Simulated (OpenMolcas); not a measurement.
# Cm⁵⁺ among point charges: CASSCF levels and susceptibility

How does a field of 6 point charges split the states of Cm⁵⁺, and what χT follows?

Program: OpenMolcas 26.06. Level of theory: state-averaged CASSCF, spin-orbit coupling by RASSI with atomic mean-field integrals. These are calculated values, not measurements, unless marked.

## 1. The system

```
Species                           : Cm⁵⁺ (curium, Z = 96, 91 electrons)
Basis                             : ANO-RCC-VDZP [8s7p5d3f1g], 84 functions
Scalar Hamiltonian                : DKH2, point nucleus
Inactive shells                   : 1s 2s 2p 3s 3p 3d 4s 4p 4d 4f 5s 5p 5d 6s 6p
Active space                      : 5 electrons in 7 orbitals (5f)
Some configurations of this space : 5f5
Orbitals                          : optimised for the highest spin of each parity, averaged over all roots
```

Outer shells as boxes (Hund's rule):

5f5
```
5f [↑ ][↑ ][↑ ][↑ ][↑ ][  ][  ]
```

The ion sits among 6 point charges of -0.5 e arranged as a tetragonal octahedron (D4h), 2.48 Å from the ion, with the axial distance 2.158 Å.

Each step is its own input file, run in one work folder so that later steps find the files of earlier ones. Labels, J, g values, rates, χT and fits are worked out afterwards by a script from the matrices that RASSI stores. The input lists half of the charges; inversion (Group=XYZ) makes the rest.

## 2. GATEWAY and SEWARD: basis and integrals

a.inp

```
&GATEWAY
Coord
1

Cm 0.0 0.0 0.0
Basis=ANO-RCC-VDZP
Group=XYZ
NoMove
AngMom=0.0 0.0 0.0
AMFI
XField
3 Angstrom 0
2.480000 0.000000 0.000000 -0.500000
0.000000 2.480000 0.000000 -0.500000
0.000000 0.000000 2.157600 -0.500000
&SEWARD
```

Started as:

```
$ OMP_NUM_THREADS=1 MOLCAS_MEM=2252 MOLCAS_PROJECT=a pymolcas a.inp > a.log
```

The log of the run:

```text
Basis set label: CM.ANO-RCC...8S7P5D3F1G.

      Electronic valence basis set:
      ------------------
      Associated Effective Charge  96.000000 au
      Associated Actual Charge     96.000000 au
      Nuclear Model: Point charge

      Shell  nPrim  nBasis  Cartesian Spherical Contaminant
         s      26       8        X
         p      23       7        X
         d      17       5                 X
         f      13       3                 X
         g       5       1                 X
                  Relativistic Douglas-Kroll-Hess integrals:
                    - DKH order of Hamiltonian: 2
                    - DKH order of Properties : 0
                  Atomic mean-field integrals
```

## 3. Reference wave functions, sextets of odd parity, 21 roots

a.inp

```
&RASSCF
FileOrb=start.orb
Symmetry=2
Spin=6
nActEl=5 0 0
Inactive=21 22
Ras2=0 7
CIRoot=21 21 1
SDav=21
CIMx=300
Iter=120 100
PrWF=0.3
OrbListing=Nothing
MaxOrb=0
>>> COPY $Project.JobIph JOB001
```

start.orb holds the contracted functions of the basis, ordered by shell, or the orbitals of the step before.

The log of the run, cut to the lines that bear on the results:

```text
[...]
      Number of active orbitals                  7
[...]
      Spin quantum number                      2.5
[...]
      Active orbitals                            0   7
[...]
      Number of CSFs                            21
      Number of root(s) required                21
[...]
      Convergence after  8 iterations
[...]
      Natural orbitals and occupation numbers for root  1
      sym 2:   0.847090   1.000000   0.305820   0.305820   0.847090   0.847090   0.847090
      Natural orbitals and occupation numbers for root  2
      sym 2:   0.939038   0.939038   1.000000   0.329283   0.329283   0.731680   0.731680
      Natural orbitals and occupation numbers for root  3
      sym 2:   0.731680   0.939038   0.329283   0.731680   1.000000   0.329283   0.939038
::    RASSCF root number  1 Total energy: -31189.91392964
::    RASSCF root number  2 Total energy: -31189.91380226
::    RASSCF root number  3 Total energy: -31189.91380226
[...]
::    RASSCF root number 18 Total energy: -31189.88695789
::    RASSCF root number 19 Total energy: -31189.79640913
::    RASSCF root number 20 Total energy: -31189.79640913
::    RASSCF root number 21 Total energy: -31189.79373792
```

## 4. CASSCF: quartets of odd parity, 162 roots

a.inp

```
&RASSCF
FileOrb=start.orb
Symmetry=2
Spin=4
nActEl=5 0 0
Inactive=21 22
Ras2=0 7
CIRoot=162 162 1
SDav=224
CIMx=300
Iter=120 100
PrWF=0.3
OrbListing=Nothing
MaxOrb=0
CIOnly
>>> COPY $Project.JobIph JOB002
```

Started as:

```
$ OMP_NUM_THREADS=1 MOLCAS_MEM=2252 MOLCAS_PROJECT=a pymolcas a.inp > a.log
```

The log of the run, cut to the lines that bear on the results:

```text
[...]
      Number of active orbitals                  7
[...]
      Spin quantum number                      1.5
[...]
      Active orbitals                            0   7
[...]
      Number of CSFs                           224
      Number of root(s) required               162
[...]
      Natural orbitals and occupation numbers for root  1
      sym 2:   0.597603   0.893108   0.696610   0.478493   0.825742   0.717975   0.790469
      Natural orbitals and occupation numbers for root  2
      sym 2:   0.825742   0.893108   0.790469   0.478493   0.696610   0.717975   0.597603
      Natural orbitals and occupation numbers for root  3
      sym 2:   0.859102   0.812382   0.594353   0.576549   0.594353   0.704160   0.859102
::    RASSCF root number  1 Total energy: -31189.82374834
::    RASSCF root number  2 Total energy: -31189.82374834
::    RASSCF root number  3 Total energy: -31189.82370388
[...]
::    RASSCF root number 27 Total energy: -31189.82200613
::    RASSCF root number 28 Total energy: -31189.82197092
::    RASSCF root number 29 Total energy: -31189.82191860
::    RASSCF root number 30 Total energy: -31189.82191860
```

CIOnly: the orbitals of an earlier block are kept, and only the CI is solved.

## 5. Reference wave functions, doublets of odd parity, 162 roots

a.inp

```
&RASSCF
FileOrb=start.orb
Symmetry=2
Spin=2
nActEl=5 0 0
Inactive=21 22
Ras2=0 7
CIRoot=162 162 1
SDav=490
CIMx=300
Iter=120 100
PrWF=0.3
OrbListing=Nothing
MaxOrb=0
CIOnly
>>> COPY $Project.JobIph JOB003
```

Started as:

```
$ OMP_NUM_THREADS=1 MOLCAS_MEM=2252 MOLCAS_PROJECT=a pymolcas a.inp > a.log
```

The log of the run, cut to the lines that bear on the results:

```text
[...]
      Number of active orbitals                  7
[...]
      Spin quantum number                      0.5
[...]
      Active orbitals                            0   7
[...]
      Number of CSFs                           490
      Number of root(s) required               162
[...]
      Natural orbitals and occupation numbers for root  1
      sym 2:   0.655907   0.913753   0.781187   0.456513   0.768366   0.768366   0.655907
      Natural orbitals and occupation numbers for root  2
      sym 2:   0.654050   0.891347   0.810640   0.452276   0.768819   0.768819   0.654050
      Natural orbitals and occupation numbers for root  3
      sym 2:   0.529849   0.974776   0.578966   0.720292   0.609536   0.856979   0.729602
::    RASSCF root number  1 Total energy: -31189.77832292
::    RASSCF root number  2 Total energy: -31189.77831627
::    RASSCF root number  3 Total energy: -31189.77819437
[...]
::    RASSCF root number 27 Total energy: -31189.77122188
::    RASSCF root number 28 Total energy: -31189.77118974
::    RASSCF root number 29 Total energy: -31189.77118974
::    RASSCF root number 30 Total energy: -31189.77115539
```

CIOnly: the orbitals of an earlier block are kept, and only the CI is solved.

[end of part 1 of 2]

The OpenMolcas run behind this took 81 s of wall time on one thread of Arm Neoverse V1. The host was shared with other jobs, which can slow a run.
